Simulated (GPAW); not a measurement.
The system is AgRh.

```
Ag Rh
1.0
     2.77759    0.00000    0.00000
    -1.38879    2.40546    0.00000
     0.00000    0.00000    4.80860
Ag Rh
1 1
Direct
  0.00000 0.00000 0.50000
  0.66667 0.33333 0.00000
```

The cell comes from a database or a generator and needn't be the stable form of this composition.

* Program: GPAW 26.7.0
* Task: relaxation of cell and atoms
* Functional: PBEsol
* Dispersion: D3(BJ)
* Potentials or basis: PAW data sets generated in the run's folder for this functional
* Cutoff: 600 eV
* Basis: pw
* k mesh: 8 × 8 × 4
* Occupations: fermi-dirac, width 0.05 eV
* Spin: no spin polarisation

At the start: pressure -15.2 GPa; volume 16.06 Å³/atom.

**Question.** Where does the relaxation end?

**Answer.** Over 6 steps the energy falls by 77.8 meV/atom and the volume is 14.61 Å³/atom (-9.1 %); space group P-6m2 (No. 187, to 0.05 Å).

The path:
| step | energy change (eV) | largest force (eV/Å) | pressure (GPa) | volume (Å³) |
| --- | --- | --- | --- | --- |
| 1 | 0.0000 | 0.0000 | -15.19 | 32.13 |
| 2 | -0.0848 | 0.0000 | -10.81 | 31.10 |
| 3 | -0.1511 | 0.0000 | 2.51 | 28.91 |
| 4 | -0.1539 | 0.0000 | -0.16 | 29.27 |
| 5 | -0.1545 | 0.0000 | -0.14 | 29.26 |
| 6 | -0.1556 | 0.0000 | 0.04 | 29.21 |

Final structure:
```
Ag Rh
1.0
     2.70637    0.00000    0.00000
    -1.35319    2.34379    0.00000
     0.00000    0.00000    4.60534
Ag Rh
1 1
Direct
  0.00000 0.00000 0.50000
  0.66667 0.33333 0.00000
```

Caveat: the real-space grid changes only in steps as the cell moves; pairwise dispersion overbinds metals, which lowers pressure and volume.

Time and hardware: the PBEsol+D3(BJ) cell relaxation behind this (2 atoms in its input) needed 69 s on one thread of Intel Xeon Platinum 8488C (Sapphire Rapids). The host was shared with other jobs, which can slow a run.
